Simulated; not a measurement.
# Ni: substituted relatives, part 2 of 3

The structure type of Ni is kept and its elements are changed: Ni → Pd; Ni → Pb. Wanted are volume, gap and formation energy of each.

DFT PBEsol, scalar-relativistic, plane waves, PAW. The steps go on from the part before.

**5. The relaxation (Pd)**

The input, input.yaml:

```yaml
crystal:
  lattice:
    - [0.0, 1.936769631, 1.936769631]
    - [1.936769631, 0.0, 1.936769631]
    - [1.936769631, 1.936769631, 0.0]
  atoms:
    - { symbol: Pd, position: [0.0, 0.0, 0.0] }
basis:
  ecutwfc: 420
kpoints:
  mp_grid: { grid: [18, 18, 18] }
hamiltonian:
  xc: pbesol
scf:
  occupations: { method: gaussian, width: 0.1 }
output:
  forces: true
  stress: true
  eigenvalues: true
relax:
  adjacent_minimum: "off"
  f_tol: 0.01
  max_steps: 60
  cell: { stress_tol: 0.1 }
```

The run is started by

```
$ dft run input.yaml --threads 1 --pin off --max-ram 2560MiB --backend cpu --events-out ev --progress --plain --runs-dir out
```

Standard output:

```text
Warning: RAYON_NUM_THREADS=1 ignored (pool sized by the plan → 1); use --threads N
Engine: dft, x86_64-unknown-linux-gnu
Pseudopotentials: kind: paw
Pseudopotential: Pd, paw, valence charge 18, recommended cutoff 420 eV (normal), Pd.paw
Functional definition: PBEsol
  exchange = pbesol_x
  correlation = pbesol_c
Crystal: 1 atoms, lattice volume = 14.530 Å³
Basis set: ecut = 420 eV, 283 PW (Γ), exchange–correlation on 40×40×40 points (8 copies of the dense FFT grid, shifted against one another)
Bands: 13, of which v1, the nominal top of the filled ones, is band 9 counted from 1 (8 counted from 0)
Symmetry: 48 space group operations
Space group: Fm-3m (ITA 225), of the structure as read, at distance tolerance 2.4e-5 Å
k-points: 195 of 5832
Non-local potential: Pd, projectors of the file, l = 0: 2, l = 1: 2, l = 2: 2, l = 3: 1
PAW form: soft (Blöchl's): semilocal exchange-correlation on the pseudo side does not see the compensation charge
PAW frozen core: Pd, regenerated for the run's functional, and the local potential with it (the file was generated under x = pbe(κ = 0.804, μ = 0.2195149727645171), c = pbe(β = 0.06672455060314922))
PAW one-centre angular grid: Pd, 590 points (default); XC on 64 Gauss nodes
Initial density: superposition of atomic densities (neutral atoms: chi_scale 0, normalization atom), corrected by the library's trained network
Initial wavefunctions: pseudopotential atomic-orbital guess
Functional: x = pbesol(κ = 0.804, μ = 0.12345679012345678), c = pbesol(β = 0.046)
SCF iter   1: F=—  HF=-6906.658609 eV  |F-HF|=—  |Δ(HF+E_count)|=         —  Δρ=9.83e-3  dr2=1.14e-2  ethr=1.77e-3  ⟨swp⟩=5.0  Hψ=14647  notcnv=0
preconditioner: auto → none  [metal: Δε(μ)=0.006 eV  Ē_g=14.308 eV  σ=0.100 eV  W_gap=0.04  n_scr=8 (ndim 8)  ℏωp=30.8 eV  f_vac=0.000  D(μ)=2.27/eV (n_scr^D=26)  sad-step TF]
SCF iter   2: F=—  HF=-6906.655559 eV  |F-HF|=—  |Δ(HF+E_count)|=   3.05e-3  Δρ=2.67e-3  dr2=6.47e-4  ethr=6.31e-5  ⟨swp⟩=1.0  Hψ=4113  notcnv=0
SCF iter   3: F=—  HF=-6906.655398 eV  |F-HF|=—  |Δ(HF+E_count)|=   1.61e-4  Δρ=6.08e-4  dr2=1.13e-5  ethr=3.59e-6  ⟨swp⟩=2.4  Hψ=3372  notcnv=0
SCF iter   4: F=—  HF=-6906.655405 eV  |F-HF|=—  |Δ(HF+E_count)|=   7.05e-6  Δρ=6.79e-5  dr2=3.32e-7  ethr=6.28e-8  ⟨swp⟩=2.2  Hψ=3317  notcnv=0
iter 5 did not close the SCF: its close was put off for the readings that it lacked (scf_convergence_deferred on its scf_iter line)
SCF iter   5: F=-6906.655405 eV  HF=-6906.655405 eV  |F-HF|=1.98e-9  |Δ(HF+E_count)|=   1.95e-7  Δρ=7.01e-6  dr2=2.44e-9  ethr=1.85e-9  ⟨swp⟩=2.0  Hψ=4111  notcnv=0
SCF iter   6: F=-6906.655405 eV  HF=-6906.655405 eV  |F-HF|=1.55e-11  |Δ(HF+E_count)|=  8.49e-10  Δρ=5.76e-7  dr2=2.17e-11  ethr=1.36e-11  ⟨swp⟩=1.9  Hψ=7596  notcnv=0
SCF 1 converged in 6 iterations: F = -6906.655405 eV  dr2 = 2.17e-11
relax step   1: F+E_penalty+E_count = -6906.65540538 eV  Δ(F+E_penalty+E_count) = +0.000e0 eV  max|allowed force component| = 0.000e0 eV/Å  Δτ_max = 0.0000 Å  P = +0.234 GPa  Ω = 14.530 Å³  (6 SCF iters, dr2 threshold 1.00e-7 eV, accepted)
Crystal: 1 atoms, lattice volume = 14.558 Å³
Initial density: handed on by an earlier stage of this run
Initial wavefunctions: those handed on with the density
iter 1 solved again at ethr=2.23e-8 eV; its pass at ethr=3.10e-3 eV (dr2=4.02e-6 eV) is discarded
SCF iter   1: F=—  HF=-6906.655405 eV  |F-HF|=—  |Δ(HF+E_count)|=         —  Δρ=2.00e-4  dr2=4.95e-6  ethr=2.23e-8  ⟨swp⟩=2.1  Hψ=16205  notcnv=0
preconditioner: auto → none  [metal: Δε(μ)=0.002 eV  Ē_g=14.337 eV  σ=0.100 eV  W_gap=0.01  n_scr=8 (ndim 8)  ℏωp=30.8 eV  f_vac=0.000  D(μ)=2.30/eV (n_scr^D=26)]
SCF iter   2: F=—  HF=-6906.655404 eV  |F-HF|=—  |Δ(HF+E_count)|=   9.41e-7  Δρ=1.20e-4  dr2=9.16e-7  ethr=2.23e-8  ⟨swp⟩=2.0  Hψ=3488  notcnv=0
SCF iter   3: F=—  HF=-6906.655403 eV  |F-HF|=—  |Δ(HF+E_count)|=   2.16e-7  Δρ=4.51e-5  dr2=1.49e-7  ethr=5.09e-9  ⟨swp⟩=2.4  Hψ=3886  notcnv=0
SCF iter   4: F=-6906.655403 eV  HF=-6906.655403 eV  |F-HF|=1.72e-9  |Δ(HF+E_count)|=   1.42e-8  Δρ=1.34e-5  dr2=1.22e-8  ethr=5.56e-10  ⟨swp⟩=3.0  Hψ=6877  notcnv=0
SCF 2 converged in 4 iterations: F = -6906.655403 eV  dr2 = 1.22e-8
relax step   2: F+E_penalty+E_count = -6906.65540340 eV  Δ(F+E_penalty+E_count) = +1.974e-6 eV  max|allowed force component| = 0.000e0 eV/Å  Δτ_max = 0.0000 Å  P = -0.165 GPa  Ω = 14.558 Å³  energy of the carried Pulay correction = -8.031e-6 eV  (4 SCF iters, dr2 threshold 1.00e-7 eV, accepted)
Crystal: 1 atoms, lattice volume = 14.547 Å³
iter 1 solved again at ethr=3.04e-9 eV; its pass at ethr=3.10e-3 eV (dr2=5.47e-7 eV) is discarded
SCF iter   1: F=—  HF=-6906.655413 eV  |F-HF|=—  |Δ(HF+E_count)|=         —  Δρ=7.22e-5  dr2=6.91e-7  ethr=3.04e-9  ⟨swp⟩=2.1  Hψ=16236  notcnv=0
preconditioner: auto → none  [metal: Δε(μ)=0.002 eV  Ē_g=14.344 eV  σ=0.100 eV  W_gap=0.01  n_scr=8 (ndim 8)  ℏωp=30.8 eV  f_vac=0.000  D(μ)=2.29/eV (n_scr^D=26)]
SCF iter   2: F=—  HF=-6906.655413 eV  |F-HF|=—  |Δ(HF+E_count)|=   1.72e-7  Δρ=4.33e-5  dr2=1.28e-7  ethr=3.04e-9  ⟨swp⟩=2.0  Hψ=3493  notcnv=0
SCF iter   3: F=-6906.655413 eV  HF=-6906.655413 eV  |F-HF|=3.92e-9  |Δ(HF+E_count)|=   3.35e-8  Δρ=1.59e-5  dr2=1.74e-8  ethr=3.80e-10  ⟨swp⟩=4.0  Hψ=7665  notcnv=0
SCF 3 converged in 3 iterations: F = -6906.655413 eV  dr2 = 1.74e-8
relax step   3: F+E_penalty+E_count = -6906.65541281 eV  Δ(F+E_penalty+E_count) = -9.408e-6 eV  max|allowed force component| = 0.000e0 eV/Å  Δτ_max = 0.0000 Å  P = +0.000 GPa  Ω = 14.547 Å³  energy of the carried Pulay correction = -4.704e-6 eV  (3 SCF iters, dr2 threshold 6.85e-8 eV, accepted)
Initial wavefunctions: pseudopotential atomic-orbital guess (no wavefunctions were taken with the density)
iter 1 solved again at ethr=5.12e-9 eV; its pass at ethr=3.10e-3 eV (dr2=9.21e-7 eV) is discarded
SCF iter   1: F=—  HF=-6906.655418 eV  |F-HF|=—  |Δ(HF+E_count)|=         —  Δρ=1.53e-5  dr2=1.68e-8  ethr=5.12e-9  ⟨swp⟩=3.2  Hψ=21324  notcnv=0
preconditioner: auto → none  [metal: Δε(μ)=0.002 eV  Ē_g=14.345 eV  σ=0.100 eV  W_gap=0.01  n_scr=8 (ndim 8)  ℏωp=30.8 eV  f_vac=0.000  D(μ)=2.29/eV (n_scr^D=26)]
SCF iter   2: F=—  HF=-6906.655418 eV  |F-HF|=—  |Δ(HF+E_count)|=   1.56e-8  Δρ=8.21e-6  dr2=3.28e-9  ethr=9.33e-11  ⟨swp⟩=1.8  Hψ=3163  notcnv=0
SCF iter   3: F=—  HF=-6906.655418 eV  |F-HF|=—  |Δ(HF+E_count)|=  4.36e-10  Δρ=3.33e-6  dr2=1.64e-9  ethr=1.82e-11  ⟨swp⟩=2.1  Hψ=3986  notcnv=0
SCF iter   4: F=-6906.655418 eV  HF=-6906.655418 eV  |F-HF|=1.82e-12  |Δ(HF+E_count)|=  4.06e-10  Δρ=2.81e-7  dr2=2.65e-12  ethr=1.00e-12  ⟨swp⟩=3.4  Hψ=9870  notcnv=0
SCF 4 converged in 4 iterations: F = -6906.655418 eV  dr2 = 2.65e-12
relax step   4: F+E_penalty+E_count = -6906.65541804 eV  Δ(F+E_penalty+E_count) = -5.231e-6 eV  max|allowed force component| = 0.000e0 eV/Å  Δτ_max = 0.0000 Å  P = -0.001 GPa  Ω = 14.547 Å³  stress off target by 1.03e-3 GPa  SCF on the basis re-selected at this cell (its energy is not comparable with the rows above)  (4 SCF iters)
basis re-selected at this cell: Δ(F+E_penalty+E_count) = -5.231e-6 eV, ΔP = -0.001 GPa vs the last step (what re-selecting the basis moved, of the pressure what is left beyond the Pulay correction that the steps carried, after the strain that the cell walked since its last selection, with what the two solves' SCF thresholds leave and, on support functions, any second-order correction that the steps lacked; it is no measure of the basis error at this ecutwfc). This SCF's stress stands 1.03e-3 GPa from its target on what of the cell is left free (relax.cell.stress_tol is 1.00e-1 GPa) and its largest allowed force component is 0.00e0 eV/Å (relax.f_tol is 1.00e-2 eV/Å): within both
SCF converged after 4 iterations
Free energy (F): -6906.655418 eV
Harris-Foulkes:  -6906.655418 eV  (|F-HF|=1.82e-12)
Internal energy: -6906.643950 eV  (E = F + TS)
E sigma→0 (E₀):  -6906.649684 eV
Entropy (-TS):   -0.011468 eV (-11.468 meV/atom)
Fermi energy:    20.032670 eV
--- Per-component energies (eV) ---
  E_band       = -133.403317
  E_kinetic    = 513.627375
  E_local      = -1728.840926  (includes V_loc(G=0)·N_el)
  E_nonlocal   = 219.171812
  E_hartree    = 701.739868
  E_xc         = -167.830773
  E_vxc        = -211.372775  (∫ρ·V_xc dr)
  E_paw        = -3684.748415  (= ΣΔE_a)
  E_vpaw       = -329.468740  (= ΣTr[D̂ρ^β])
  E_aug_tail   = 0.000243  (compensation charges beyond the density's cutoff)
  E_ewald      = -2760.065658
  E_core_change = 0.302524  (= ΣΔE_core)
  E_smearing   = -0.011468  (= −TS)
  E_closure    = 0.000000  (closes the sum)
  Σ components = -6906.655418   (vs F -6906.655418, Δ=0.00e0)
--- Forces (eV/Å), atoms counted from 1 ---
  atom   1  Pd     0.00000000     0.00000000     0.00000000
  max |Σ_I F_I| component: 5.14e-32 eV/Å
--- Stress (GPa, compression-positive) ---
       -0.001029      -0.000000      -0.000000
       -0.000000      -0.001029      -0.000000
       -0.000000      -0.000000      -0.001029
  P = ⅓ Tr σ = -0.0010 GPa (-0.010 kbar)
--- Band table (eV; the first three rows and the last of 195) ---
  k-point 0: bands = ["-64.0900", "-29.5948", "-29.5948", "-29.5948", "12.6671", "17.1055", "17.1055", "17.1055", "18.7772", "18.7772", "36.9680", "41.7452", "41.7452"]
  k-point 1: bands = ["-64.0883", "-29.6082", "-29.5967", "-29.5967", "12.7813", "17.0635", "17.1458", "17.1458", "18.7573", "18.7573", "37.0938", "41.0253", "41.8808"]
  k-point 2: bands = ["-64.0832", "-29.6468", "-29.6022", "-29.6022", "13.1115", "16.9588", "17.2512", "17.2512", "18.7155", "18.7155", "37.3874", "39.5326", "42.2679"]
  k-point 194: bands = ["-64.0122", "-29.9047", "-29.8614", "-29.7610", "15.5248", "16.1745", "16.9363", "18.7229", "20.3365", "28.1843", "29.6760", "30.4095", "31.7197"]
--- Relaxed structure (3 steps of the walk, 3 accepted, 1 SCFs on fresh bases) ---
  F+E_penalty+E_count = -6906.65541804 eV   max|allowed force component| = 0.000e0 eV/Å   (the final SCF, on the basis selected at the relaxed cell)
  cell:  # Å, volume = 14.5466 Å³
    - [-4.8406034312508105e-34, 1.9375087862875895, 1.9375087862875895]
    - [1.9375087862875895, -4.713219130428421e-34, 1.9375087862875895]
    - [1.9375087862875895, 1.9375087862875895, 7.643058049343386e-35]
  atoms:
    - { symbol: Pd, position: [0.0, 0.0, 0.0] }
```

Wall time 7.1 s (1 thread of Oxide Virtual Turin-like (Zen 5), shared host); peak memory 0.35 GiB.

Step by step:

```
step  E - E(step 1) (eV/cell)  largest force component (eV/Å)  pressure (GPa)  volume (Å³)
   1                   0.0000                          0.0000            0.23        14.53
   2                   0.0000                          0.0000           -0.17        14.56
   3                   0.0000                          0.0000            0.00        14.55
   4                   0.0000                          0.0000            0.00        14.55
```

Step 1 is the start. Step 4 repeats the geometry before it on a plane-wave basis chosen anew for that cell, so its energy need not be comparable with the rows above.

Lengths and angles in the start's conventional setting:

|  | before | after | change |
| --- | --- | --- | --- |
| a (Å) | 3.874 | 3.875 | 0.0 % |
| b (Å) | 3.874 | 3.875 | 0.0 % |
| c (Å) | 3.874 | 3.875 | 0.0 % |
| volume (Å³/atom) | 14.53 | 14.55 | +0.1 % |
| shortest distance (Å) | 2.739 | 2.740 | 0.0 % |
| space group (0.01 Å) | Fm-3m | Fm-3m | same |

Forces and stress were held to the start's 48 operations: a distortion of lower symmetry was not tested.

**6. Swap Ni → Pb**

Pb starts from the relaxed positions of Ni, with all lengths scaled by 1.116, a guess from tabulated radii.

**7. A first look at the start (Pb)**

The input, input.yaml:

```yaml
crystal:
  lattice:
    - [0.0, 1.9332548373, 1.9332548373]
    - [1.9332548373, 0.0, 1.9332548373]
    - [1.9332548373, 1.9332548373, 0.0]
  atoms:
    - { symbol: Pb, position: [0.0, 0.0, 0.0] }
basis:
  ecutwfc: 420
kpoints:
  mp_grid: { grid: [8, 8, 8] }
hamiltonian:
  xc: pbesol
scf:
  occupations: { method: gaussian, width: 0.1 }
output:
  forces: true
  stress: true
  eigenvalues: true
```

The run is started by

```
$ dft run input.yaml --threads 1 --pin off --max-ram 2560MiB --backend cpu --events-out ev --progress --plain --runs-dir out
```

Standard output, shortened:

```text
Warning: RAYON_NUM_THREADS=1 ignored (pool sized by the plan → 1); use --threads N
[...]
Pseudopotentials: kind: paw
Pseudopotential: Pb, paw, valence charge 14, recommended cutoff 420 eV (normal), Pb.paw
Functional definition: PBEsol
[...]
Crystal: 1 atoms, lattice volume = 14.451 Å³
Basis set: ecut = 420 eV, 283 PW (Γ), exchange–correlation on 40×40×40 points (8 copies of the dense FFT grid, shifted against one another)
[...]
Fermi energy:    27.815365 eV
[...]
--- Forces (eV/Å), atoms counted from 1 ---
  atom   1  Pb     0.00000000     0.00000000    -0.00000000
[...]
--- Stress (GPa, compression-positive) ---
      210.378979       0.000000       0.000000
       -0.000000     210.378979      -0.000000
        0.000000       0.000000     210.378979
  P = ⅓ Tr σ = 210.3790 GPa (2103.790 kbar)
--- Band table (eV; the first three rows and the last of 29) ---
  k-point 0: bands = ["7.2985", "7.7274", "7.7274", "7.7274", "8.7801", "8.7801", "35.3140", "39.2791", "39.2791", "39.2791", "45.7447"]
[...]
```

It took 0.63 s on 1 thread of Oxide Virtual Turin-like (Zen 5), shared host; peak memory 0.29 GiB.

From the probe: pressure 210.4 GPa, largest force 0.00 eV/Å, gap on this mesh none (metal). With stress or forces this large, a rough relaxation on a coarse mesh goes ahead of the careful one.

[end of part 2 of 3]
